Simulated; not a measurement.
# Al2Ru: tests of the settings

This session on Al2Ru sets out to test the mixing preconditioner, then sweep the SCF method.

Method: DFT PBE, scalar-relativistic, plane waves, PAW.

2 further runs of the same task are left out: 1 that didn't finish, 1 set aside as unsound or not needed.

## Step 1: The system as given

Symmetry: I4/mmm, No. 139, tetragonal system. Conventional cell: a = 3.121 Å, b = 3.121 Å, c = 8.444 Å, α = 90.00°, β = 90.00°, γ = 90.00°. Al (site symmetry 4mm) has 5 Ru at 2.58 to 2.88 Å and 5 Al at 2.69 Å as nearest neighbours. Around Ru (site symmetry 4/mmm) lie 10 Al at 2.58 to 2.88 Å.

As a file:

```xyz
3
Lattice="-1.5604 1.5604 4.2218 1.5604 -1.5604 4.2218 1.5604 1.5604 -4.2218" Properties=species:S:1:pos:R:3 pbc="T T T"
Al    0.0000    0.0000    5.5660
Al    0.0000    0.0000    2.8776
Ru    0.0000    0.0000    0.0000
```

Source of the structure: the Materials Project (structure only). It is taken as it stands there.

## Step 2: The base input

Contents of input.yaml:

```yaml
crystal:
  lattice:
    - [-1.56042162, 1.56042162, 4.22180559]
    - [1.56042162, -1.56042162, 4.22180559]
    - [1.56042162, 1.56042162, -4.22180559]
  atoms:
    - { symbol: Al, position: [0.65920219, 0.65920219, 0.0] }
    - { symbol: Al, position: [0.34079781, 0.34079781, 0.0] }
    - { symbol: Ru, position: [0.0, 0.0, 0.0] }
basis:
  ecutwfc: 420
kpoints:
  mp_grid: { grid: [18, 18, 18] }
hamiltonian:
  xc: pbe
scf:
  occupations: { method: gaussian, width: 0.1 }
output:
  forces: true
  stress: true
  eigenvalues: true
  populations: true
  write_density: true
  write_potential: true
  elf: true
  volumetric_format: npy
```

It was run beforehand and gave: -2318.5559 eV/atom at zero smearing, pressure 3.99 GPa, largest force 0.052 eV/Å, no gap on the mesh, in 6 SCF cycles and 20 s.

## Step 3: Mixing preconditioner set to none

input.yaml: that of step 2 with these lines changed.

```diff
@@ -17,2 +17,6 @@
   occupations: { method: gaussian, width: 0.1 }
+  mixing: { preconditioner: none }
+  max_iter: 120
+  lower_state_search: "off"
+  initial_density: { chi_scale: 0, normalization: atom }
 output:
@@ -21,6 +25 @@
   eigenvalues: true
-  populations: true
-  write_density: true
-  write_potential: true
-  elf: true
-  volumetric_format: npy
```

The run is started by

```sh
$ dft run input.yaml --threads 1 --pin off --max-ram 2560MiB --backend cpu --events-out ev --progress --plain --runs-dir out
```

The log of the run, shortened:

```text
Warning: RAYON_NUM_THREADS=1 ignored (pool sized by the plan → 1); use --threads N
[...]
Pseudopotentials: kind: paw
Pseudopotential: Al, paw, valence charge 3, recommended cutoff 420 eV (normal), Al.paw
Pseudopotential: Ru, paw, valence charge 16, recommended cutoff 420 eV (normal), Ru.paw
Functional definition: PBE
[...]
Crystal: 3 atoms, lattice volume = 41.119 Å³
Basis set: ecut = 420 eV, 795 PW (Γ), FFT grids on a1+a3, a2+a3, a3, exchange–correlation on 48×48×64 points (8 copies of the dense FFT grid, shifted against one another)
Bands: 15, of which v1, the nominal top of the filled ones, is band 11 counted from 1 (10 counted from 0)
Symmetry: 16 space group operations
Space group: I4/mmm (ITA 139), of the structure as read, at distance tolerance 3.5e-5 Å
k-points: 480 of 5832
[...]
SCF iter   1: F=—  HF=-6956.545275 eV  |F-HF|=—  |Δ(HF+E_count)|=         —  Δρ=9.59e-2  dr2=4.14e0  ethr=3.10e-3  ⟨swp⟩=5.1  Hψ=37692  notcnv=0
[...]
SCF iter   8: F=-6955.668310 eV  HF=-6955.668310 eV  |F-HF|=4.66e-9  |Δ(HF+E_count)|=   3.70e-8  Δρ=8.84e-6  dr2=1.46e-8  ethr=4.55e-10  ⟨swp⟩=4.9  Hψ=31959  notcnv=0
[...]
SCF converged after 8 iterations
Free energy (F): -6955.668310 eV
[...]
E sigma→0 (E₀):  -6955.667727 eV
Entropy (-TS):   -0.001167 eV (-0.389 meV/atom)
Fermi energy:    14.130709 eV
[...]
--- Forces (eV/Å), atoms counted from 1 ---
  atom   1  Al    -0.00000000     0.00000000     0.05241043
  atom   2  Al    -0.00000000     0.00000000    -0.05241043
  atom   3  Ru     0.00000000    -0.00000000     0.00000000
[...]
--- Stress (GPa, compression-positive) ---
        4.295382       0.000000       0.000000
        0.000000       4.295382       0.000000
        0.000000       0.000000       3.389450
  P = ⅓ Tr σ = 3.9934 GPa (39.934 kbar)
--- Band table (eV; the first three rows and the last of 480) ---
  k-point 0: bands = ["-58.4783", "-28.4996", "-28.4996", "-28.4253", "3.2037", "8.6985", "10.3170", "12.1210", "12.1210", "12.1351", "13.1467", "16.5148", "18.7636", "20.2429", "20.2429"]
[...]
```

Wall time 15 s (1 thread of Intel Xeon at 2.70GHz, shared host); peak memory 0.52 GiB.

Read-out: -2318.5559 eV/atom at zero smearing, pressure 3.99 GPa, largest force 0.052 eV/Å and no gap on the mesh.

## Step 4: Mixing preconditioner: kerker-dos

input.yaml: that of step 3 with these lines changed.

```diff
@@ -17,3 +17,3 @@
   occupations: { method: gaussian, width: 0.1 }
-  mixing: { preconditioner: none }
+  mixing: { preconditioner: kerker_dos }
   max_iter: 120
```

The run is started by

```sh
$ dft run input.yaml --threads 1 --pin off --max-ram 2560MiB --backend cpu --events-out ev --progress --plain --runs-dir out
```

The log of the run, shortened:

```text
Warning: RAYON_NUM_THREADS=1 ignored (pool sized by the plan → 1); use --threads N
[...]
Pseudopotentials: kind: paw
Pseudopotential: Al, paw, valence charge 3, recommended cutoff 420 eV (normal), Al.paw
Pseudopotential: Ru, paw, valence charge 16, recommended cutoff 420 eV (normal), Ru.paw
Functional definition: PBE
[...]
Crystal: 3 atoms, lattice volume = 41.119 Å³
Basis set: ecut = 420 eV, 795 PW (Γ), FFT grids on a1+a3, a2+a3, a3, exchange–correlation on 48×48×64 points (8 copies of the dense FFT grid, shifted against one another)
Bands: 15, of which v1, the nominal top of the filled ones, is band 11 counted from 1 (10 counted from 0)
Symmetry: 16 space group operations
Space group: I4/mmm (ITA 139), of the structure as read, at distance tolerance 3.5e-5 Å
k-points: 480 of 5832
[...]
SCF iter   1: F=—  HF=-6956.545275 eV  |F-HF|=—  |Δ(HF+E_count)|=         —  Δρ=9.59e-2  dr2=4.14e0  ethr=3.10e-3  ⟨swp⟩=5.1  Hψ=37692  notcnv=0
[...]
SCF iter  10: F=-6955.668310 eV  HF=-6955.668310 eV  |F-HF|=5.30e-10  |Δ(HF+E_count)|=   4.47e-9  Δρ=1.15e-6  dr2=6.84e-10  ethr=9.99e-11  ⟨swp⟩=2.0  Hψ=23274  notcnv=0
[...]
SCF converged after 10 iterations
Free energy (F): -6955.668310 eV
[...]
E sigma→0 (E₀):  -6955.667726 eV
Entropy (-TS):   -0.001167 eV (-0.389 meV/atom)
Fermi energy:    14.130708 eV
[...]
--- Forces (eV/Å), atoms counted from 1 ---
  atom   1  Al    -0.00000000    -0.00000000     0.05238261
  atom   2  Al    -0.00000000     0.00000000    -0.05238261
  atom   3  Ru     0.00000000     0.00000000     0.00000000
[...]
--- Stress (GPa, compression-positive) ---
        4.295381       0.000000       0.000000
        0.000000       4.295381       0.000000
        0.000000       0.000000       3.389995
  P = ⅓ Tr σ = 3.9936 GPa (39.936 kbar)
--- Band table (eV; the first three rows and the last of 480) ---
  k-point 0: bands = ["-58.4783", "-28.4997", "-28.4997", "-28.4253", "3.2037", "8.6985", "10.3169", "12.1210", "12.1210", "12.1351", "13.1467", "16.5149", "18.7637", "20.2429", "20.2429"]
[...]
```

Run time: 18 s. Hardware: 1 thread of Intel Xeon at 2.70GHz, shared host; peak memory 0.52 GiB.

Read-out: -2318.5559 eV/atom at zero smearing, pressure 3.99 GPa, largest force 0.052 eV/Å and no gap on the mesh.

## Step 5: Mixing preconditioner set to ldos

input.yaml: that of step 4 with these lines changed.

```diff
@@ -17,3 +17,3 @@
   occupations: { method: gaussian, width: 0.1 }
-  mixing: { preconditioner: kerker_dos }
+  mixing: { preconditioner: ldos }
   max_iter: 120
```

The run is started by

```sh
$ dft run input.yaml --threads 1 --pin off --max-ram 2560MiB --backend cpu --events-out ev --progress --plain --runs-dir out
```

The log of the run, shortened:

```text
Warning: RAYON_NUM_THREADS=1 ignored (pool sized by the plan → 1); use --threads N
[...]
Pseudopotentials: kind: paw
Pseudopotential: Al, paw, valence charge 3, recommended cutoff 420 eV (normal), Al.paw
Pseudopotential: Ru, paw, valence charge 16, recommended cutoff 420 eV (normal), Ru.paw
Functional definition: PBE
[...]
Crystal: 3 atoms, lattice volume = 41.119 Å³
Basis set: ecut = 420 eV, 795 PW (Γ), FFT grids on a1+a3, a2+a3, a3, exchange–correlation on 48×48×64 points (8 copies of the dense FFT grid, shifted against one another)
Bands: 15, of which v1, the nominal top of the filled ones, is band 11 counted from 1 (10 counted from 0)
Symmetry: 16 space group operations
Space group: I4/mmm (ITA 139), of the structure as read, at distance tolerance 3.5e-5 Å
k-points: 480 of 5832
[...]
SCF iter   1: F=—  HF=-6956.545275 eV  |F-HF|=—  |Δ(HF+E_count)|=         —  Δρ=9.59e-2  dr2=4.14e0  ethr=3.10e-3  ⟨swp⟩=5.1  Hψ=37692  notcnv=0
[...]
SCF iter   8: F=-6955.668310 eV  HF=-6955.668310 eV  |F-HF|=2.32e-9  |Δ(HF+E_count)|=   1.74e-7  Δρ=5.55e-6  dr2=5.78e-9  ethr=4.55e-10  ⟨swp⟩=5.2  Hψ=34884  notcnv=0
[...]
SCF converged after 8 iterations
Free energy (F): -6955.668310 eV
[...]
E sigma→0 (E₀):  -6955.667726 eV
Entropy (-TS):   -0.001167 eV (-0.389 meV/atom)
Fermi energy:    14.130719 eV
[...]
--- Forces (eV/Å), atoms counted from 1 ---
  atom   1  Al     0.00000000     0.00000000     0.05237101
  atom   2  Al     0.00000000     0.00000000    -0.05237101
  atom   3  Ru    -0.00000000     0.00000000     0.00000000
[...]
--- Stress (GPa, compression-positive) ---
        4.295548       0.000000       0.000000
        0.000000       4.295548      -0.000000
        0.000000       0.000000       3.390237
  P = ⅓ Tr σ = 3.9938 GPa (39.938 kbar)
--- Band table (eV; the first three rows and the last of 480) ---
  k-point 0: bands = ["-58.4783", "-28.4996", "-28.4996", "-28.4253", "3.2038", "8.6985", "10.3169", "12.1210", "12.1210", "12.1351", "13.1467", "16.5149", "18.7637", "20.2429", "20.2429"]
[...]
```

Run time: 18 s. Hardware: 1 thread of Intel Xeon at 2.70GHz, shared host; peak memory 0.53 GiB.

Read-out: -2318.5559 eV/atom at zero smearing, pressure 3.99 GPa, largest force 0.052 eV/Å and no gap on the mesh.

## Step 6: Mixing preconditioner: local-kerker

input.yaml: that of step 5 with these lines changed.

```diff
@@ -17,3 +17,3 @@
   occupations: { method: gaussian, width: 0.1 }
-  mixing: { preconditioner: ldos }
+  mixing: { preconditioner: local_kerker }
   max_iter: 120
```

The run is started by

```sh
$ dft run input.yaml --threads 1 --pin off --max-ram 2560MiB --backend cpu --events-out ev --progress --plain --runs-dir out
```

The log of the run, shortened:

```text
Warning: RAYON_NUM_THREADS=1 ignored (pool sized by the plan → 1); use --threads N
[...]
Pseudopotentials: kind: paw
Pseudopotential: Al, paw, valence charge 3, recommended cutoff 420 eV (normal), Al.paw
Pseudopotential: Ru, paw, valence charge 16, recommended cutoff 420 eV (normal), Ru.paw
Functional definition: PBE
[...]
Crystal: 3 atoms, lattice volume = 41.119 Å³
Basis set: ecut = 420 eV, 795 PW (Γ), FFT grids on a1+a3, a2+a3, a3, exchange–correlation on 48×48×64 points (8 copies of the dense FFT grid, shifted against one another)
Bands: 15, of which v1, the nominal top of the filled ones, is band 11 counted from 1 (10 counted from 0)
Symmetry: 16 space group operations
Space group: I4/mmm (ITA 139), of the structure as read, at distance tolerance 3.5e-5 Å
k-points: 480 of 5832
[...]
SCF iter   1: F=—  HF=-6956.545275 eV  |F-HF|=—  |Δ(HF+E_count)|=         —  Δρ=9.59e-2  dr2=4.14e0  ethr=3.10e-3  ⟨swp⟩=5.1  Hψ=37692  notcnv=0
[...]
SCF iter   8: F=-6955.668310 eV  HF=-6955.668310 eV  |F-HF|=2.56e-10  |Δ(HF+E_count)|=   2.56e-9  Δρ=7.76e-7  dr2=3.35e-10  ethr=8.46e-11  ⟨swp⟩=1.9  Hψ=22715  notcnv=0
[...]
SCF converged after 8 iterations
Free energy (F): -6955.668310 eV
[...]
E sigma→0 (E₀):  -6955.667726 eV
Entropy (-TS):   -0.001167 eV (-0.389 meV/atom)
Fermi energy:    14.130709 eV
[...]
--- Forces (eV/Å), atoms counted from 1 ---
  atom   1  Al     0.00000000    -0.00000000     0.05237394
  atom   2  Al     0.00000000     0.00000000    -0.05237394
  atom   3  Ru    -0.00000000     0.00000000     0.00000000
[...]
--- Stress (GPa, compression-positive) ---
        4.295318       0.000000       0.000000
        0.000000       4.295318       0.000000
        0.000000       0.000000       3.390090
  P = ⅓ Tr σ = 3.9936 GPa (39.936 kbar)
--- Band table (eV; the first three rows and the last of 480) ---
  k-point 0: bands = ["-58.4783", "-28.4997", "-28.4997", "-28.4253", "3.2037", "8.6985", "10.3169", "12.1210", "12.1210", "12.1351", "13.1467", "16.5149", "18.7637", "20.2429", "20.2429"]
[...]
```

Run time: 15 s. Hardware: 1 thread of Intel Xeon at 2.70GHz, shared host; peak memory 0.52 GiB.

Result: -2318.5559 eV/atom at zero smearing, pressure 3.99 GPa, largest force 0.052 eV/Å and no gap on the mesh.

(Part 1 of 2 ends here.)
